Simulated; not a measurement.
# C₃H₈SSi: one molecule under many settings

How do the results and run time of C₃H₈SSi respond when the settings are drawn wide?

Computed with an electronic-structure code, Gaussian basis. Level: the settings change from run to run.

## 1. The geometry

The structure was relaxed beforehand with PBE0-D4 in a triple-zeta def2 set.

13 atoms, charge 0, spin multiplicity 1.

Atoms are counted from 1 here; the program's logs count them from 0.

Bond lengths: C1–S2 1.819 Å, C1–H6 1.089 Å, C1–H7 1.090 Å, C1–H8 1.090 Å, S2–Si3 2.109 Å, Si3–C4 1.841 Å, Si3–C5 1.846 Å, Si3–H9 1.480 Å, C4–C5 1.547 Å, C4–H10 1.085 Å, C4–H11 1.085 Å, C5–H12 1.085 Å, C5–H13 1.086 Å. Angles: S2–C1–H6 110.9°, S2–C1–H7 111.2°, S2–C1–H8 106.6°, H6–C1–H7 110.1°, H6–C1–H8 109.2°, H7–C1–H8 108.8°, C1–S2–Si3 100.4°, S2–Si3–C4 117.7°, S2–Si3–C5 120.4°, S2–Si3–H9 115.6°, C4–Si3–C5 49.6°, C4–Si3–H9 119.4°, C5–Si3–H9 118.2°, Si3–C4–C5 65.4°, Si3–C4–H10 119.3°, Si3–C4–H11 119.0°, C5–C4–H10 116.5°, C5–C4–H11 116.0° and more.

Geometry (Å):

```
C    -1.43995    1.00224    1.84672
S     0.34768    0.73919    1.63734
Si    0.34213   -0.71483    0.11003
C     1.67082   -0.62504   -1.16120
C     0.26790   -0.20819   -1.66351
H    -1.88507    1.39423    0.93307
H    -1.94144    0.08089    2.14184
H    -1.55521    1.73542    2.64489
H    -0.21721   -2.03289    0.48519
H     2.07735   -1.54463   -1.56942
H     2.40834    0.16783   -1.09551
H     0.14451    0.84147   -1.90887
H    -0.19944   -0.87047   -2.38578
```

## 2. B3LYP5/6-31++G**

This run has atoms shaken by 0.03 Å, a grid of angular degree 23.

in.yaml

```yaml
crystal:
  periodic: [false, false, false]
  atoms:
    - {symbol: C, position_ang: [-1.517775, 1.051066, 1.820503]}
    - {symbol: S, position_ang: [0.410428, 0.721945, 1.638599]}
    - {symbol: Si, position_ang: [0.388664, -0.730483, 0.098603]}
    - {symbol: C, position_ang: [1.645554, -0.655621, -1.166772]}
    - {symbol: C, position_ang: [0.297530, -0.242341, -1.652050]}
    - {symbol: H, position_ang: [-1.857776, 1.408334, 0.948652]}
    - {symbol: H, position_ang: [-1.928428, 0.066135, 2.153567]}
    - {symbol: H, position_ang: [-1.506270, 1.732135, 2.650568]}
    - {symbol: H, position_ang: [-0.206207, -2.066204, 0.472984]}
    - {symbol: H, position_ang: [2.083352, -1.521001, -1.624398]}
    - {symbol: H, position_ang: [2.384777, 0.236905, -1.095377]}
    - {symbol: H, position_ang: [0.131311, 0.821413, -1.911845]}
    - {symbol: H, position_ang: [-0.202404, -0.871658, -2.413441]}
basis:
  gaussian: {orbitals: "6-31++G**", final_grid: {core_spheres: 8, valence_spheres: 7, degree: 23}}
hamiltonian: {xc: {name: B3LYP5}}
output: {forces: true}
```

Launch:

```sh
$ dft run in.yaml --threads 4 --pin off --events-out ev --progress --plain --max-ram 10444MiB
```

The program printed, shortened:

```text
Functional definition: B3LYP5
  name "B3LYP5"
  cite "Stephens, Devlin, Chabalowski & Frisch, J. Phys. Chem. 98, 11623 (1994) doi:10.1021/j100096a001"
  cite "Becke, Phys. Rev. A 38, 3098 (1988) doi:10.1103/PhysRevA.38.3098"
  cite "Lee, Yang & Parr, Phys. Rev. B 37, 785 (1988) doi:10.1103/PhysRevB.37.785"
  cite "Vosko, Wilk & Nusair, Can. J. Phys. 58, 1200 (1980) doi:10.1139/p80-159"
[...]
1348 factors; integrals over basis functions are off by at most 1.1e-3 eV
[...]
mean field -21948.47536821 eV, -806.5915925708 hartree, gradient 3.0e-5 eV, S^2 0.000000; 0 other end points of the search recorded, 0 dependent functions left out
[...]
reference -21948.47574962 eV, -806.5916065874 hartree; 28, 28 occupied and 123, 123 virtual orbitals, 1348 factors
Total energy: -21948.47574962 eV, -806.5916065874 hartree
Atom 0 at    -1.517775     1.051066     1.820503 Å, force     3.022073    -3.042265     3.487706 eV/Å
Atom 1 at     0.410428     0.721945     1.638599 Å, force    -1.023230     0.386682     0.138310 eV/Å
Atom 2 at     0.388664    -0.730483     0.098603 Å, force    -1.363934    -1.101107     1.694120 eV/Å
Atom 3 at     1.645554    -0.655621    -1.166772 Å, force     3.387123     1.958544    -0.419973 eV/Å
Atom 4 at     0.297530    -0.242341    -1.652050 Å, force    -2.111737     1.018492    -1.907170 eV/Å
Atom 5 at    -1.857776     1.408334     0.948652 Å, force    -1.530112     1.390772    -3.178476 eV/Å
Atom 6 at    -1.928428     0.066135     2.153567 Å, force    -0.065583     0.921576    -0.461166 eV/Å
Atom 7 at    -1.506270     1.732135     2.650568 Å, force    -0.421756     0.543731     0.247535 eV/Å
Atom 8 at    -0.206207    -2.066204     0.472984 Å, force     0.222543     0.424949    -0.065678 eV/Å
Atom 9 at     2.083352    -1.521001    -1.624398 Å, force     0.357704    -0.464642    -0.120173 eV/Å
Atom 10 at     2.384777     0.236905    -1.095377 Å, force    -0.994908    -1.660810    -0.111946 eV/Å
Atom 11 at     0.131311     0.821413    -1.911845 Å, force     0.267050    -0.482331     0.196257 eV/Å
Atom 12 at    -0.202404    -0.871658    -2.413441 Å, force     0.254766     0.106409     0.500654 eV/Å
Dipole moment:    -0.310549     0.007385    -0.085863 e Å
```

It took 1.7 s on 4 threads of Arm Neoverse V2, shared host; peak memory 0.35 GiB.

Largest force 5.527 eV/Å, dipole 1.55 D.

## 3. wB97/def2-SVPD

Options: high accuracy.

in.yaml

```yaml
crystal:
  periodic: [false, false, false]
  atoms:
    - {symbol: C, position_ang: [-1.439946, 1.002240, 1.846722]}
    - {symbol: S, position_ang: [0.347676, 0.739187, 1.637336]}
    - {symbol: Si, position_ang: [0.342129, -0.714833, 0.110030]}
    - {symbol: C, position_ang: [1.670819, -0.625044, -1.161197]}
    - {symbol: C, position_ang: [0.267901, -0.208192, -1.663509]}
    - {symbol: H, position_ang: [-1.885072, 1.394235, 0.933067]}
    - {symbol: H, position_ang: [-1.941439, 0.080889, 2.141845]}
    - {symbol: H, position_ang: [-1.555214, 1.735417, 2.644889]}
    - {symbol: H, position_ang: [-0.217211, -2.032895, 0.485192]}
    - {symbol: H, position_ang: [2.077352, -1.544633, -1.569416]}
    - {symbol: H, position_ang: [2.408335, 0.167829, -1.095509]}
    - {symbol: H, position_ang: [0.144509, 0.841467, -1.908872]}
    - {symbol: H, position_ang: [-0.199439, -0.870468, -2.385778]}
basis:
  gaussian: {orbitals: def2-SVPD}
hamiltonian: {xc: {name: wB97}}
accuracy: high
output: {forces: true}
```

Same command.

The program printed, shortened:

```text
Functional definition: wB97
  name "wB97"
  cite "Chai & Head-Gordon, J. Chem. Phys. 128, 084106 (2008) doi:10.1063/1.2834918"
  cite "Becke, J. Chem. Phys. 107, 8554 (1997) doi:10.1063/1.475007"
[...]
  # The coefficients of nought are those of the uniform gas.
[...]
      + integral(e_c_pw_opposite_spin*poly(b97_u_opposite, 1, cos1, cos2, cos3, cos4))
3478 factors; integrals over basis functions are off by at most 3.9e-9 eV
980 factors; integrals over basis functions are off by at most 2.3e-9 eV
[...]
mean field -21945.38294682 eV, -806.4779481807 hartree, gradient 6.2e-8 eV, S^2 0.000000; 0 other end points of the search recorded, 0 dependent functions left out
[...]
reference -21945.38294523 eV, -806.4779481224 hartree; 28, 28 occupied and 147, 147 virtual orbitals, 3478 factors
Total energy: -21945.38294523 eV, -806.4779481224 hartree
[...]
Atom 3 at     1.670819    -0.625044    -1.161197 Å, force    -0.190597    -0.004830     0.160110 eV/Å
Atom 4 at     0.267901    -0.208192    -1.663509 Å, force     0.028985    -0.034774     0.234947 eV/Å
Atom 5 at    -1.885072     1.394235     0.933067 Å, force    -0.160493     0.130664    -0.274936 eV/Å
Atom 6 at    -1.941439     0.080889     2.141845 Å, force    -0.178043    -0.278688     0.097948 eV/Å
Atom 7 at    -1.555214     1.735417     2.644889 Å, force    -0.076618     0.194373     0.208825 eV/Å
Atom 8 at    -0.217211    -2.032895     0.485192 Å, force    -0.034735    -0.042681     0.047685 eV/Å
Atom 9 at     2.077352    -1.544633    -1.569416 Å, force     0.134078    -0.287167    -0.156982 eV/Å
Atom 10 at     2.408335     0.167829    -1.095509 Å, force     0.248117     0.262323     0.000314 eV/Å
Atom 11 at     0.144509     0.841467    -1.908872 Å, force    -0.030048     0.344189    -0.109218 eV/Å
Atom 12 at    -0.199439    -0.870468    -2.385778 Å, force    -0.141080    -0.206663    -0.245175 eV/Å
Dipole moment:    -0.309431    -0.029250    -0.058723 e Å
```

Run time: 21 s. Hardware: 4 threads of Arm Neoverse V2, shared host; peak memory 1.3 GiB.

Largest force 0.432 eV/Å, dipole 1.52 D.

## 4. PBEsol/def2-TZVPP

Set apart from the defaults: multiplicity 3, D4 dispersion, the search for lower states set to light.

in.yaml, as its differences from that of step 3:

```diff
@@ -17,5 +17,6 @@
 basis:
-  gaussian: {orbitals: def2-SVPD}
-hamiltonian: {xc: {name: wB97}}
-accuracy: high
+  gaussian: {orbitals: def2-TZVPP}
+magnetization: {spin_polarized: true, initial_magnetization: 2}
+hamiltonian: {xc: {name: PBEsol}, dispersion: d4}
+scf: {lower_state_search: light}
 output: {forces: true}
```

The command is unchanged.

The program printed, shortened:

```text
Functional definition: PBEsol
  name "PBEsol"
  cite "Perdew et al., Phys. Rev. Lett. 100, 136406 (2008) doi:10.1103/PhysRevLett.100.136406"
  cite "Perdew, Burke & Ernzerhof, Phys. Rev. Lett. 77, 3865 (1996) doi:10.1103/PhysRevLett.77.3865"
  parent pbesol
[...]
1584 factors; their error is unknown
[...]
mean field -21892.26374993 eV, -804.5258537007 hartree, gradient 3.2e-5 eV, S^2 2.003296; 8 other end points of the search recorded, 0 dependent functions left out
[...]
reference -21892.26380179 eV, -804.5258556066 hartree; 29, 27 occupied and 260, 262 virtual orbitals, 1584 factors
Total energy: -21892.36774634 eV, -804.5296754983 hartree
Atom 0 at    -1.439946     1.002240     1.846722 Å, force    -0.279457     0.164928     0.417582 eV/Å
Atom 1 at     0.347676     0.739187     1.637336 Å, force     0.687909     0.030961    -0.179705 eV/Å
[...]
Atom 3 at     1.670819    -0.625044    -1.161197 Å, force    -0.456811     0.498542    -1.196933 eV/Å
Atom 4 at     0.267901    -0.208192    -1.663509 Å, force     1.849848     0.054069    -2.133869 eV/Å
Atom 5 at    -1.885072     1.394235     0.933067 Å, force    -0.049153     0.002074    -0.468562 eV/Å
Atom 6 at    -1.941439     0.080889     2.141845 Å, force    -0.125137    -0.411634    -0.029710 eV/Å
Atom 7 at    -1.555214     1.735417     2.644889 Å, force    -0.064862     0.419769     0.503326 eV/Å
Atom 8 at    -0.217211    -2.032895     0.485192 Å, force     0.097562    -0.322307    -0.050981 eV/Å
Atom 9 at     2.077352    -1.544633    -1.569416 Å, force    -0.009451    -0.508049     0.022504 eV/Å
Atom 10 at     2.408335     0.167829    -1.095509 Å, force     0.237983     0.475848     0.255779 eV/Å
Atom 11 at     0.144509     0.841467    -1.908872 Å, force    -0.199877     0.362276     0.206190 eV/Å
Atom 12 at    -0.199439    -0.870468    -2.385778 Å, force    -0.401317    -0.334615    -0.077935 eV/Å
Dipole moment:    -0.068326     0.053996    -0.338665 e Å
```

Run time: 12 s. Hardware: 4 threads of Arm Neoverse V2, shared host; peak memory 0.67 GiB.

Largest force 3.051 eV/Å, dipole 1.68 D, ⟨S²⟩ 2.003.

## 5. B3LYP5/cc-pVTZ-DK

Set apart from the defaults: high accuracy.

in.yaml, as its differences from that of step 4:

```diff
@@ -17,6 +17,4 @@
 basis:
-  gaussian: {orbitals: def2-TZVPP}
-magnetization: {spin_polarized: true, initial_magnetization: 2}
-hamiltonian: {xc: {name: PBEsol}, dispersion: d4}
-scf: {lower_state_search: light}
-output: {forces: true}
+  gaussian: {orbitals: cc-pVTZ-DK}
+hamiltonian: {xc: {name: B3LYP5}}
+accuracy: high
```

Same command.

The program printed, shortened:

```text
Functional definition: B3LYP5
  name "B3LYP5"
  cite "Stephens, Devlin, Chabalowski & Frisch, J. Phys. Chem. 98, 11623 (1994) doi:10.1021/j100096a001"
  cite "Becke, Phys. Rev. A 38, 3098 (1988) doi:10.1103/PhysRevA.38.3098"
  cite "Lee, Yang & Parr, Phys. Rev. B 37, 785 (1988) doi:10.1103/PhysRevB.37.785"
  cite "Vosko, Wilk & Nusair, Can. J. Phys. 58, 1200 (1980) doi:10.1139/p80-159"
[...]
4867 factors; integrals over basis functions are off by at most 1.6e-8 eV
[...]
mean field -21999.07191618 eV, -808.4509814130 hartree, gradient 2.2e-8 eV, S^2 0.000000; 0 other end points of the search recorded, 0 dependent functions left out
reference -21999.07196392 eV, -808.4509831674 hartree; 28, 28 occupied and 242, 242 virtual orbitals, 4867 factors
Total energy: -21999.07196392 eV, -808.4509831674 hartree
Relativity: scalar
```

It took 17 s on 4 threads of Arm Neoverse V2, shared host; peak memory 2.2 GiB.

[end of part 1 of 2]
